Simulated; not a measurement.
# MoRh (P-6m2): notebook

Runs on MoRh. Level: HSE06. Tasks: single point, equation of state.

Program: an electronic-structure code. These are calculated values, not measurements. Logs are shortened: lines on timing, memory, paths and dates and some standing lists are left out, and cuts for length are marked.

## Step 1: The crystal as given

It takes space group P-6m2 (No. 187, hexagonal). The conventional cell has a = 2.795 Å, b = 2.795 Å, c = 4.437 Å, α = 90.00°, β = 90.00°, γ = 120.00°. Rh (site symmetry -6m2) is surrounded by 6 Mo at 2.74 Å and 6 Rh at 2.80 Å. Mo (site symmetry -6m2) is surrounded by 6 Rh at 2.74 Å and 6 Mo at 2.80 Å.

The cell comes from a database or a generator and needn't be the stable form of this composition.

## Step 2: Single point, HSE06, 14.11 Å³/atom (volume scaled by 0.94)

File input:

```
crystal:
  lattice:
    - [2.738367096, 0.0, 0.0]
    - [-1.369183548, 2.37149547, 0.0]
    - [0.0, 0.0, 4.3467830725]
  atoms:
    - { symbol: Rh, position: [0.3333333333, 0.6666666667, 0.0] }
    - { symbol: Mo, position: [0.0, 0.0, 0.5] }
hamiltonian:
  xc: hse06
  pseudopotentials: { kind: paw }
kpoints:
  mp_grid: { grid: [6, 6, 4] }
scf:
  occupations: { method: fermi_dirac, width: 0.05 }
output:
  forces: true
  stress: true
  eigenvalues: true
```

Potentials or basis: built-in PAW.

Log:

```text
Warning: output.stress: scf.convergence.dr2_threshold = 1e-7 eV (the SCF's general default) is looser than the 2e-10 eV advised for a printed stress (1e-10 eV for each atom of the cell: 2). What an SCF threshold leaves in a stress goes as its square root, and in the free energy as the threshold itself, and one threshold admits the most on a small cell: of the crystals measured, under no hybrid functional and no lock of the moments, on runs that ended without the residual-converged pass, on stresses that held no estimate of that error, the worst erred by over 100 MPa in a component at 1e-7 eV an atom and by under 5 at 1e-10. Set scf.convergence.dr2_threshold to 2e-10 eV or tighter. The threshold is an SCF's pass mark: one that does not reach it within its budget of iterations ends unconverged, or closes short of it on a stop that the run arms, and scf.convergence.dr2_threshold's page says what that costs each kind of run
Warning: output.stress: scf.exx.energy_threshold = 1e-6 eV is looser than the 2e-8 eV advised for a stress under a hybrid functional (1e-8 eV for each atom of the cell: 2). Every SCF of the exchange loop can meet its threshold on dr2 while the loop round them stops early: no threshold on dr2 bounds what that leaves in the stress. Set scf.exx.energy_threshold to 2e-8 eV or tighter. The threshold is the loop's pass mark: a loop that does not reach it within its budget of cycles ends unconverged, and scf.exx.energy_threshold's page has the law
GPUs: using 1 of 1 available (devices: 1).
Engine: dft, x86_64-unknown-linux-gnu
Pseudopotentials: kind: paw
Pseudopotential: Rh, paw, valence charge 17, recommended cutoff 420 eV (normal), Rh.paw
Pseudopotential: Mo, paw, valence charge 14, recommended cutoff 420 eV (normal), Mo.paw
Functional definition: HSE06
  parameter a = 0.25
  parameter omega = 0.11/bohr
  exchange = pbe_x - a*pbe_x_sr(omega) + a*exact_x_sr(omega)
  correlation = pbe_c
device memory: the entry about to start is reckoned to put 0.5 GiB on a device that reports 34.5 GiB free (of which the cap on the GPU budget leaves the run 18.0 GiB)
GPU FFT provider: cuFFT
GPU libraries: cuBLAS 13.8.2, cuFFT 12.4.0, cuSOLVER 12.3.4
Crystal: 2 atoms, lattice volume = 28.228 Å³
Basis set: ecut = 420 eV, 573 PW (Γ), exchange–correlation on 40×40×60 points (8 copies of the dense FFT grid, shifted against one another)
Bands: 20, of which v1, the nominal top of the filled ones, is band 16 counted from 1 (15 counted from 0)
Symmetry: 12 space group operations
Space group: P-6m2 (ITA 187), of the structure as read, at distance tolerance 3.0e-5 Å
k-points: 21 of 144 (time reversal used)
Non-local potential: Rh, projectors of the file, l = 0: 3, l = 1: 2, l = 2: 2, l = 3: 1
Non-local potential: Mo, projectors of the file, l = 0: 3, l = 1: 2, l = 2: 2, l = 3: 1
PAW form: soft (Blöchl's): semilocal exchange-correlation on the pseudo side does not see the compensation charge
PAW frozen core: Rh, regenerated for the run's functional, and the local potential with it (the file was generated under x = pbe(κ = 0.804, μ = 0.2195149727645171), c = pbe(β = 0.06672455060314922))
PAW frozen core: Mo, regenerated for the run's functional, and the local potential with it (the file was generated under x = pbe(κ = 0.804, μ = 0.2195149727645171), c = pbe(β = 0.06672455060314922))
[... 65 lines left out ...]
Frozen-core exchange: fock
SCF iter   1: F=—  HF=-11362.792347 eV  |F-HF|=—  |Δ(HF+E_count)|=         —  Δρ=1.03e-4  dr2=1.55e-6  ethr=7.37e-8  ⟨swp⟩=2.9  Hψ=867  notcnv=0
preconditioner: auto → none  [insulator: Δε(μ)=0.193 eV  Ē_g=7.232 eV  σ=0.050 eV  W_gap=0.75  n_scr=8 (ndim 8)  ℏωp=27.1 eV  f_vac=0.000  D(μ)=0.65/eV (n_scr^D=2)]
SCF iter   2: F=—  HF=-11362.792347 eV  |F-HF|=—  |Δ(HF+E_count)|=   2.91e-7  Δρ=6.25e-6  dr2=1.69e-7  ethr=4.24e-9  ⟨swp⟩=2.8  Hψ=785  notcnv=0
SCF iter   3: F=—  HF=-11362.792348 eV  |F-HF|=—  |Δ(HF+E_count)|=   6.53e-7  Δρ=2.74e-5  dr2=6.86e-8  ethr=5.18e-12  ⟨swp⟩=4.8  Hψ=1374  notcnv=0
SCF iter   4: F=—  HF=-11362.792348 eV  |F-HF|=—  |Δ(HF+E_count)|=   1.61e-8  Δρ=7.31e-7  dr2=1.88e-8  ethr=5.18e-12  ⟨swp⟩=4.0  Hψ=1157  notcnv=0
SCF iter   5: F=-11362.792348 eV  HF=-11362.792348 eV  |F-HF|=3.06e-9  |Δ(HF+E_count)|=   7.11e-8  Δρ=9.36e-6  dr2=8.39e-9  ethr=1.00e-12  ⟨swp⟩=4.7  Hψ=1267  notcnv=0
SCF 4 converged in 5 iterations: F = -11362.792348 eV  dr2 = 8.39e-9
  Residual-converged pass: ⟨swp⟩=1.5  Hψ=451  notcnv=0  max |occ|·‖R‖ = 2.4e-6 eV (tolerance 2.4e-6 eV)  dr2=8.39e-9  dr2_onsite=8.86e-10  max |Δocc| = 7.8e-14
hybrid outer 3: dexx = +1.012e-6 eV, tail = 4.17e-8 eV, Δε = 2.41e-3 eV (about 1.93e-4 eV left of the loop's levels)
hybrid SCF converged: 3 outer / 21 inner (+8 warm-up), last move |dexx| = 1.01e-6 eV, tail = 4.17e-8 eV
Stability not checked: this state was not tested for a lower state beside it, because the functional holds exact exchange (a hybrid, or Hartree-Fock), whose exchange loop this test does not read (fock_operator; see scf.lower_state_search)
Free energy (F): -11362.792348 eV
Frozen-core exchange: fock
Harris-Foulkes:  -11362.792348 eV  (|F-HF|=3.06e-9)
Internal energy: -11362.785990 eV  (E = F + TS)
E sigma→0 (E₀):  -11362.789169 eV
Entropy (-TS):   -0.006358 eV (-3.179 meV/atom)
Fermi energy:    22.257507 eV
--- Per-component energies (eV) ---
  E_band       = -182.179141
  E_kinetic    = 1017.713472
  E_local      = -2348.802267  (includes V_loc(G=0)·N_el)
  E_nonlocal   = 493.819173
  E_hartree    = 822.631163
  E_xc         = -325.117249
  E_vxc        = -403.788287  (∫ρ·V_xc dr)
  E_exx        = -104.031018  (= α·E_x^exact, valence–valence)
  E_paw        = -6768.507083  (= ΣΔE_a)
  E_vpaw       = -378.324278  (= ΣTr[D̂ρ^β])
  E_aug_tail   = 0.000915  (compensation charges beyond the density's cutoff)
  E_ewald      = -4149.535046
  E_core_change = -0.958052  (= ΣΔE_core)
  E_smearing   = -0.006358  (= −TS)
  E_closure    = 0.000000  (closes the sum)
  Σ components = -11362.792348   (vs F -11362.792348, Δ=1.82e-12)
--- Forces (eV/Å), atoms counted from 1 ---
  atom   1  Rh     0.00000000     0.00000000    -0.00000000
  atom   2  Mo     0.00000000    -0.00000000     0.00000000
  max |Σ_I F_I| component: 1.85e-17 eV/Å
--- Stress (GPa, compression-positive) ---
        2.098710       0.000000      -0.000000
        0.000000       2.098710      -0.000000
       -0.000000      -0.000000       5.486820
  P = ⅓ Tr σ = 3.2281 GPa (32.281 kbar)
--- Band table (eV; the first three rows and the last of 21) ---
  k-point 0: bands = ["-60.8389", "-42.8734", "-27.5100", "-26.9827", "-26.9827", "-15.5421", "-14.6881", "-14.6881", "13.7918", "15.6449", "19.0297", "19.0297", "20.0088", "20.4534", "20.4534", "21.6521", "21.6521", "23.8637", "25.5667", "25.5667"]
  k-point 1: bands = ["-60.8388", "-42.8756", "-27.4941", "-26.9827", "-26.9827", "-15.5844", "-14.6887", "-14.6887", "14.5436", "15.8831", "18.8807", "18.8807", "19.5697", "20.0910", "20.0910", "22.1411", "22.3549", "22.3549", "25.6055", "25.6055"]
  k-point 2: bands = ["-60.8386", "-42.8777", "-27.4781", "-26.9827", "-26.9827", "-15.6264", "-14.6891", "-14.6891", "15.7777", "16.0572", "18.8028", "18.8028", "18.8727", "19.7657", "19.7657", "20.5101", "23.0636", "23.0636", "25.5139", "25.5139"]
  k-point 20: bands = ["-60.7602", "-42.5957", "-27.4122", "-27.3839", "-27.3727", "-15.7531", "-15.7334", "-15.2954", "17.1307", "17.2346", "17.7724", "17.9810", "18.8698", "20.5583", "21.5708", "21.8242", "23.9605", "25.5985", "30.9861", "33.2502"]
```

Wall time 18 s (1 × NVIDIA H100 80GB HBM3 with 2 threads of AMD EPYC 7R13 (Zen 3), shared host); peak memory 1.8 GiB.

What came out:

```
Free energy            : -11362.7923 eV
Pressure               : 3.2 GPa
Band gap on the k mesh : none (metal or under the smearing width)
```

Caveat: the k mesh is coarse (spacing up to 0.44 Å⁻¹), so the values aren't converged, least of all with exact exchange; the PAW data sets come from PBE, with cores solved anew for the run's functional, which leaves a small shift of forces and pressure; the thresholds are loose for stress.

## Step 3: Single point, HSE06, 14.41 Å³/atom (volume scaled by 0.96)

Changes to input since step 2:

```diff
@@ -2,5 +2,5 @@
   lattice:
-    - [2.738367096, 0.0, 0.0]
-    - [-1.369183548, 2.37149547, 0.0]
-    - [0.0, 0.0, 4.3467830725]
+    - [2.7576520067, 0.0, 0.0]
+    - [-1.3788260034, 2.3881966926, 0.0]
+    - [0.0, 0.0, 4.3773952295]
   atoms:
```

Potentials or basis: built-in PAW.

Run time: 30 s. Hardware: 1 × NVIDIA H100 80GB HBM3 with 2 threads of AMD EPYC 7R13 (Zen 3), shared host; peak memory 1.8 GiB.

The run converged. Its results:

| Property | Result |
| --- | --- |
| Free energy | -11362.7925 eV |
| Pressure | -3.0 GPa |
| Band gap on the k mesh | none (metal or under the smearing width) |

Caveat: the k mesh is coarse (spacing up to 0.44 Å⁻¹), so the values aren't converged, least of all with exact exchange; the PAW data sets come from PBE, with cores solved anew for the run's functional, which leaves a small shift of forces and pressure; the thresholds are loose for stress.

## Step 4: Single point, HSE06, 14.71 Å³/atom (volume scaled by 0.98)

Changes to input since step 3:

```diff
@@ -2,5 +2,5 @@
   lattice:
-    - [2.7576520067, 0.0, 0.0]
-    - [-1.3788260034, 2.3881966926, 0.0]
-    - [0.0, 0.0, 4.3773952295]
+    - [2.7766708974, 0.0, 0.0]
+    - [-1.3883354487, 2.4046675351, 0.0]
+    - [0.0, 0.0, 4.4075851161]
   atoms:
```

Wall time 20 s (1 × NVIDIA H100 80GB HBM3 with 2 threads of AMD EPYC 7R13 (Zen 3), shared host); peak memory 1.8 GiB.

It converged, with:

```yaml
Free_energy: -11362.7707 eV
Pressure: -8.6 GPa
Band_gap_on_the_k_mesh: none (metal or under the smearing width)
```

Caveat: the k mesh is coarse (spacing up to 0.44 Å⁻¹), so the values aren't converged, least of all with exact exchange; the PAW data sets come from PBE, with cores solved anew for the run's functional, which leaves a small shift of forces and pressure; the thresholds are loose for stress.

## Step 5: Single point, HSE06, 15.01 Å³/atom

Changes to input since step 4:

```diff
@@ -2,5 +2,5 @@
   lattice:
-    - [2.7766708974, 0.0, 0.0]
-    - [-1.3883354487, 2.4046675351, 0.0]
-    - [0.0, 0.0, 4.4075851161]
+    - [2.7954327564, 0.0, 0.0]
+    - [-1.3977163782, 2.4209157816, 0.0]
+    - [0.0, 0.0, 4.437367]
   atoms:
```

Wall time 16 s (1 × NVIDIA H100 80GB HBM3 with 2 threads of AMD EPYC 7R13 (Zen 3), shared host); peak memory 1.8 GiB.

It converged, with:

- Free energy: -11362.7292 eV
- Pressure: -13.5 GPa
- Band gap on the k mesh: none (metal or under the smearing width)

Caveat: the k mesh is coarse (spacing up to 0.43 Å⁻¹), so the values aren't converged, least of all with exact exchange; the PAW data sets come from PBE, with cores solved anew for the run's functional, which leaves a small shift of forces and pressure; the thresholds are loose for stress.

## Step 6: Single point, HSE06, 15.32 Å³/atom (volume scaled by 1.02)

Changes to input since step 5:

```diff
@@ -2,5 +2,5 @@
   lattice:
-    - [2.7954327564, 0.0, 0.0]
-    - [-1.3977163782, 2.4209157816, 0.0]
-    - [0.0, 0.0, 4.437367]
+    - [2.8139460956, 0.0, 0.0]
+    - [-1.4069730478, 2.4369488037, 0.0]
+    - [0.0, 0.0, 4.4667543929]
   atoms:
```

Potentials or basis: built-in PAW.

Run time: 19 s. Hardware: 1 × NVIDIA H100 80GB HBM3 with 2 threads of AMD EPYC 7R13 (Zen 3), shared host; peak memory 1.8 GiB.

It converged, with:

- Free energy: -11362.6705 eV
- Pressure: -17.8 GPa
- Band gap on the k mesh: none (metal or under the smearing width)

Caveat: the k mesh is coarse (spacing up to 0.43 Å⁻¹), so the values aren't converged, least of all with exact exchange; the PAW data sets come from PBE, with cores solved anew for the run's functional, which leaves a small shift of forces and pressure; the thresholds are loose for stress.

## Step 7: Single point, HSE06, 15.62 Å³/atom (volume scaled by 1.04)

Changes to input since step 6:

```diff
@@ -2,5 +2,5 @@
   lattice:
-    - [2.8139460956, 0.0, 0.0]
-    - [-1.4069730478, 2.4369488037, 0.0]
-    - [0.0, 0.0, 4.4667543929]
+    - [2.8322189849, 0.0, 0.0]
+    - [-1.4161094924, 2.45277359, 0.0]
+    - [0.0, 0.0, 4.4957601043]
   atoms:
```

It took 52 s on 1 × NVIDIA H100 80GB HBM3 with 2 threads of AMD EPYC 7R13 (Zen 3), shared host; peak memory 1.8 GiB.

Results (log left out):

* Free energy: -11362.5965 eV
* Pressure: -21.6 GPa
* Band gap on the k mesh: none (metal or under the smearing width)

Caveat: the k mesh is coarse (spacing up to 0.43 Å⁻¹), so the values aren't converged, least of all with exact exchange; the PAW data sets come from PBE, with cores solved anew for the run's functional, which leaves a small shift of forces and pressure; the thresholds are loose for stress.

## Step 8: Single point, HSE06, 15.92 Å³/atom (volume scaled by 1.06)

Changes to input since step 7:

```diff
@@ -2,5 +2,5 @@
   lattice:
-    - [2.8322189849, 0.0, 0.0]
-    - [-1.4161094924, 2.45277359, 0.0]
-    - [0.0, 0.0, 4.4957601043]
+    - [2.8502590826, 0.0, 0.0]
+    - [-1.4251295413, 2.4683967729, 0.0]
+    - [0.0, 0.0, 4.524396291]
   atoms:
```

It took 59 s on 1 × NVIDIA H100 80GB HBM3 with 2 threads of AMD EPYC 7R13 (Zen 3), shared host; peak memory 1.8 GiB.

The run converged. Its results:

| Item | Value |
| --- | --- |
| Free energy | -11362.5088 eV |
| Pressure | -25.1 GPa |
| Band gap on the k mesh | none (metal or under the smearing width) |

Caveat: the k mesh is coarse (spacing up to 0.42 Å⁻¹), so the values aren't converged, least of all with exact exchange; the PAW data sets come from PBE, with cores solved anew for the run's functional, which leaves a small shift of forces and pressure; the thresholds are loose for stress.

## Step 9: Equation of state, HSE06

Potentials or basis: built-in PAW.

No new run: the results of the series are fitted here.

Results:

| Property | Result |
| --- | --- |
| Equilibrium volume | 14.27 Å³/atom |
| Bulk modulus at fixed shape and positions | 297 GPa |
| Pressure derivative of the bulk modulus | 4.8 |

Energy against volume, from the lowest point:
| volume (Å³/atom) | energy (meV/atom) |
| --- | --- |
| 14.114 | 0.09 |
| 14.414 | 0.00 |
| 14.715 | 10.94 |
| 15.015 | 31.65 |
| 15.315 | 61.02 |
| 15.616 | 98.03 |
| 15.916 | 141.86 |

Caveat: the k mesh is coarse (spacing up to 0.43 Å⁻¹), so the values aren't converged, least of all with exact exchange; the cell was scaled at fixed shape and fractional positions, which overstates the stiffness of a crystal with free parameters, most of all of layers and chains; the PAW data sets were made with another functional, which shifts forces and pressure a little.
